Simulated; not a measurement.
**C2H10GeOSi: a spread of methods and bases**

How do the results and run time of C2H10GeOSi respond when the settings are drawn wide?

The runs use an electronic-structure code, Gaussian basis; the settings change from run to run.

## Step 1: The molecule

An earlier PBE0-D4 in a triple-zeta def2 set relaxation fixed the geometry.

SMILES `C[O][GeH]([CH3])[SiH3]`, 15 atoms, charge 0, spin multiplicity 1.

Atoms are counted from 1 here; the program's logs count them from 0.

Bond lengths: C1–O2 1.403 Å, C1–H6 1.099 Å, C1–H7 1.093 Å, C1–H8 1.099 Å, O2–Ge3 1.791 Å, Ge3–C4 1.943 Å, Ge3–Si5 2.395 Å, Ge3–H9 1.551 Å, C4–H10 1.091 Å, C4–H11 1.090 Å, C4–H12 1.091 Å, Si5–H13 1.488 Å, Si5–H14 1.489 Å, Si5–H15 1.487 Å. Angles: O2–C1–H6 112.2°, O2–C1–H7 108.2°, O2–C1–H8 112.4°, H6–C1–H7 108.0°, H6–C1–H8 107.9°, H7–C1–H8 107.9°, C1–O2–Ge3 118.6°, O2–Ge3–C4 104.0°, O2–Ge3–Si5 109.4°, O2–Ge3–H9 107.1°, C4–Ge3–Si5 113.7°, C4–Ge3–H9 111.7°, Si5–Ge3–H9 110.5°, Ge3–C4–H10 110.6°, Ge3–C4–H11 109.9°, Ge3–C4–H12 109.4°, H10–C4–H11 109.0°, H10–C4–H12 109.0° and more.

## Step 2: wB97X-V/6-31G*

This run has coordinates scaled by 0.96, a point charge of 0.50 e beside it.

The input, in.yaml:

```yaml
crystal:
  periodic: [false, false, false]
  atoms:
    - {symbol: C, position_ang: [-0.710566, 2.157414, 0.142063]}
    - {symbol: O, position_ang: [-0.923570, 0.976668, -0.470858]}
    - {symbol: Ge, position_ang: [0.343053, -0.186236, -0.480715]}
    - {symbol: C, position_ang: [-0.285540, -1.529236, -1.612623]}
    - {symbol: Si, position_ang: [0.740394, -0.898720, 1.668772]}
    - {symbol: H, position_ang: [0.116677, 2.673089, -0.261314]}
    - {symbol: H, position_ang: [-1.562578, 2.755099, 0.007899]}
    - {symbol: H, position_ang: [-0.551100, 2.049085, 1.179292]}
    - {symbol: H, position_ang: [1.549159, 0.484291, -1.039735]}
    - {symbol: H, position_ang: [0.431099, -2.285473, -1.720181]}
    - {symbol: H, position_ang: [-1.162009, -1.944660, -1.219287]}
    - {symbol: H, position_ang: [-0.495166, -1.121045, -2.553647]}
    - {symbol: H, position_ang: [1.088507, 0.194741, 2.518723]}
    - {symbol: H, position_ang: [1.821468, -1.833547, 1.672423]}
    - {symbol: H, position_ang: [-0.420659, -1.540238, 2.197316]}
basis:
  gaussian: {orbitals: "6-31G*", point_charges: [{charge: 0.50, position_ang: [4.680, 0.565, 0.613]}]}
hamiltonian: {xc: {name: wB97X-V}}
```

Run with:

```bash
> dft run in.yaml --threads 2 --pin off --events-out ev --progress --plain --max-ram 32768MiB --backend cpu
```

Log:

```text
Functional definition: wB97X-V
  name "wB97X-V"
  cite "Mardirossian & Head-Gordon, Phys. Chem. Chem. Phys. 16, 9904 (2014) doi:10.1039/C3CP54374A"
  cite "Becke, J. Chem. Phys. 107, 8554 (1997) doi:10.1063/1.475007"
  cite "Vydrov & Van Voorhis, J. Chem. Phys. 133, 244103 (2010) doi:10.1063/1.3521275"
  parameter omega = 0.3/bohr
  parameter cx = 0.167
  parameter cx1 = 0.603
  parameter cx2 = 1.194
  parameter css0 = 0.556
  parameter css1 = -0.257
  parameter cos0 = 1.219
  parameter cos1 = -1.850
  parameter b = 6.0
  parameter c = 0.01
  exchange = spin_sum(e_x_unif_sr(omega)*poly(b97_u_x, 1 - cx, cx1, cx2)) + cx*exact_x_sr(omega) + exact_x_lr(omega)
  correlation = spin_sum(e_c_pw_same_spin*poly(b97_u_same, css0, css1))
      + integral(e_c_pw_opposite_spin*poly(b97_u_opposite, cos0, cos1)) + vv10(b, c)
1206 factors; integrals over basis functions are off by at most 8.5e-4 eV
346 factors; integrals over basis functions are off by at most 2.9e-6 eV
mean field evaluation 1: about -68659.4438 eV, gradient 4.7e1 eV
mean field evaluation 2: about -68659.8874 eV, gradient 4.7e1 eV
mean field evaluation 4: about -68663.6011 eV, gradient 1.7e0 eV
mean field evaluation 8: about -68663.7649 eV, gradient 1.3e-1 eV
mean field evaluation 16: about -68663.7649 eV, gradient 5.0e-5 eV
mean field -68663.76494623 eV, -2523.3468198024 hartree, gradient 1.5e-5 eV, S^2 0.000000; 0 other end points of the search recorded, 0 dependent functions left out
reference -68663.76494419 eV, -2523.3468197274 hartree; 38, 38 occupied and 81, 81 virtual orbitals, 1206 factors
Total energy: -68663.76494419 eV, -2523.3468197274 hartree
```

Wall time 14 s (2 threads, shared host).

## Step 3: wPBEh/def2-TZVP

The input, in.yaml:

```yaml
crystal:
  periodic: [false, false, false]
  atoms:
    - {symbol: C, position_ang: [-0.740172, 2.247306, 0.147982]}
    - {symbol: O, position_ang: [-0.962052, 1.017363, -0.490477]}
    - {symbol: Ge, position_ang: [0.357347, -0.193996, -0.500745]}
    - {symbol: C, position_ang: [-0.297438, -1.592954, -1.679816]}
    - {symbol: Si, position_ang: [0.771244, -0.936166, 1.738304]}
    - {symbol: H, position_ang: [0.121539, 2.784467, -0.272202]}
    - {symbol: H, position_ang: [-1.627685, 2.869895, 0.008228]}
    - {symbol: H, position_ang: [-0.574063, 2.134463, 1.228429]}
    - {symbol: H, position_ang: [1.613708, 0.504470, -1.083057]}
    - {symbol: H, position_ang: [0.449061, -2.380701, -1.791855]}
    - {symbol: H, position_ang: [-1.210426, -2.025687, -1.270090]}
    - {symbol: H, position_ang: [-0.515798, -1.167755, -2.660049]}
    - {symbol: H, position_ang: [1.133862, 0.202855, 2.623670]}
    - {symbol: H, position_ang: [1.897362, -1.909945, 1.742107]}
    - {symbol: H, position_ang: [-0.438186, -1.604414, 2.288871]}
basis:
  gaussian: {orbitals: def2-TZVP}
hamiltonian: {xc: {name: wPBEh}}
```

The command is unchanged.

Log (excerpt; [...] marks lines left out):

```text
Functional definition: wPBEh
  name "wPBEh"
  cite "Heyd, Scuseria & Ernzerhof, J. Chem. Phys. 118, 8207 (2003) doi:10.1063/1.1564060"
  cite "Krukau, Vydrov, Izmaylov & Scuseria, J. Chem. Phys. 125, 224106 (2006) doi:10.1063/1.2404663"
  cite "Heyd & Scuseria, J. Chem. Phys. 120, 7274 (2004) doi:10.1063/1.1668634"
  cite "Ernzerhof & Perdew, J. Chem. Phys. 109, 3313 (1998) doi:10.1063/1.476928"
  cite "Perdew, Burke & Ernzerhof, Phys. Rev. Lett. 77, 3865 (1996) doi:10.1103/PhysRevLett.77.3865"
  parent pbe
[...]
1620 factors; their error is unknown
120 factors; integrals over basis functions are off by at most 5.3e-7 eV
[...]
mean field -68667.54631929 eV, -2523.4857826993 hartree, gradient 4.0e-5 eV, S^2 0.000000; 0 other end points of the search recorded, 0 dependent functions left out
reference -68667.54637279 eV, -2523.4857846656 hartree; 38, 38 occupied and 200, 200 virtual orbitals, 1620 factors
Total energy: -68667.54637279 eV, -2523.4857846656 hartree
```

Wall time 10 s (2 threads, shared host).

## Step 4: wB97/def2-mTZVPP

Options: multiplicity 3, restricted open-shell orbitals, high accuracy.

Edit in.yaml of step 3 so:

```diff
@@ -19,3 +19,5 @@
 basis:
-  gaussian: {orbitals: def2-TZVP}
-hamiltonian: {xc: {name: wPBEh}}
+  gaussian: {orbitals: def2-mTZVPP}
+magnetization: {spin_polarized: false, initial_magnetization: 2}
+hamiltonian: {xc: {name: wB97}}
+accuracy: high
```

Same command.

Log (excerpt; [...] marks lines left out):

```text
Functional definition: wB97
  name "wB97"
  cite "Chai & Head-Gordon, J. Chem. Phys. 128, 084106 (2008) doi:10.1063/1.2834918"
  cite "Becke, J. Chem. Phys. 107, 8554 (1997) doi:10.1063/1.475007"
[...]
  # The coefficients of nought are those of the uniform gas.
[...]
      + integral(e_c_pw_opposite_spin*poly(b97_u_opposite, 1, cos1, cos2, cos3, cos4))
3799 factors; integrals over basis functions are off by at most 4.0e-8 eV
852 factors; integrals over basis functions are off by at most 1.2e-8 eV
[...]
mean field -68679.03514832 eV, -2523.9079893788 hartree, gradient 5.9e-8 eV, S^2 2.000000; 6 other end points of the search recorded, 0 dependent functions left out
reference -68679.03514720 eV, -2523.9079893374 hartree; 39, 37 occupied and 136, 138 virtual orbitals, 3799 factors
Total energy: -68679.03514720 eV, -2523.9079893374 hartree
```

Wall time 2.3 min (2 threads, shared host); peak memory 1.9 GiB.

## Step 5: LC-wPBE/cc-pVTZ-DK

Edit in.yaml of step 4 so:

```diff
@@ -19,5 +19,4 @@
 basis:
-  gaussian: {orbitals: def2-mTZVPP}
-magnetization: {spin_polarized: false, initial_magnetization: 2}
-hamiltonian: {xc: {name: wB97}}
-accuracy: high
+  gaussian: {orbitals: cc-pVTZ-DK}
+hamiltonian: {xc: {name: LC-wPBE}}
+output: {forces: true}
```

The command is unchanged.

Log (excerpt; [...] marks lines left out):

```text
Functional definition: LC-wPBE
  name "LC-wPBE"
  cite "Vydrov & Scuseria, J. Chem. Phys. 125, 234109 (2006) doi:10.1063/1.2409292"
  cite "Heyd & Scuseria, J. Chem. Phys. 120, 7274 (2004) doi:10.1063/1.1668634"
  cite "Ernzerhof & Perdew, J. Chem. Phys. 109, 3313 (1998) doi:10.1063/1.476928"
  cite "Perdew, Burke & Ernzerhof, Phys. Rev. Lett. 77, 3865 (1996) doi:10.1103/PhysRevLett.77.3865"
  parent pbe
[...]
1739 factors; their error is unknown
567 factors; integrals over basis functions are off by at most 2.6e-5 eV
[...]
mean field -69283.32653806 eV, -2546.1152883483 hartree, gradient 2.2e-5 eV, S^2 0.000000; 0 other end points of the search recorded, 0 dependent functions left out
[...]
reference -69283.32653807 eV, -2546.1152883486 hartree; 38, 38 occupied and 269, 269 virtual orbitals, 1739 factors
Total energy: -69283.32653807 eV, -2546.1152883486 hartree
Relativity: scalar
[...]
Atom 5 at     0.121539     2.784467    -0.272202 Å, force    -0.067286    -0.052141     0.022374 eV/Å
Atom 6 at    -1.627685     2.869895     0.008228 Å, force     0.070313    -0.041193     0.013534 eV/Å
Atom 7 at    -0.574063     2.134463     1.228429 Å, force    -0.016631    -0.004043    -0.085815 eV/Å
Atom 8 at     1.613708     0.504470    -1.083057 Å, force    -0.268919    -0.143638     0.118041 eV/Å
Atom 9 at     0.449061    -2.380701    -1.791855 Å, force    -0.048140     0.056829     0.009682 eV/Å
Atom 10 at    -1.210426    -2.025687    -1.270090 Å, force     0.067487     0.038958    -0.026299 eV/Å
Atom 11 at    -0.515798    -1.167755    -2.660049 Å, force     0.016497    -0.031554     0.081330 eV/Å
Atom 12 at     1.133862     0.202855     2.623670 Å, force    -0.014279    -0.044304    -0.043872 eV/Å
Atom 13 at     1.897362    -1.909945     1.742107 Å, force    -0.045865     0.042326    -0.008791 eV/Å
Atom 14 at    -0.438186    -1.604414     2.288871 Å, force     0.050622     0.029858    -0.028134 eV/Å
Dipole moment:     0.161165    -0.074264     0.005027 e Å
```

Run time: 15 s. Hardware: 2 threads, shared host; peak memory 0.81 GiB.

Largest force 0.327 eV/Å, dipole 0.85 D.

(Part 1 of 2 ends here.)

Hardware for the timed runs behind this: 2 threads (processor not recorded), plus one NVIDIA H100 GPU for one of the runs. Some GPUs were shared, and the program was a development build.
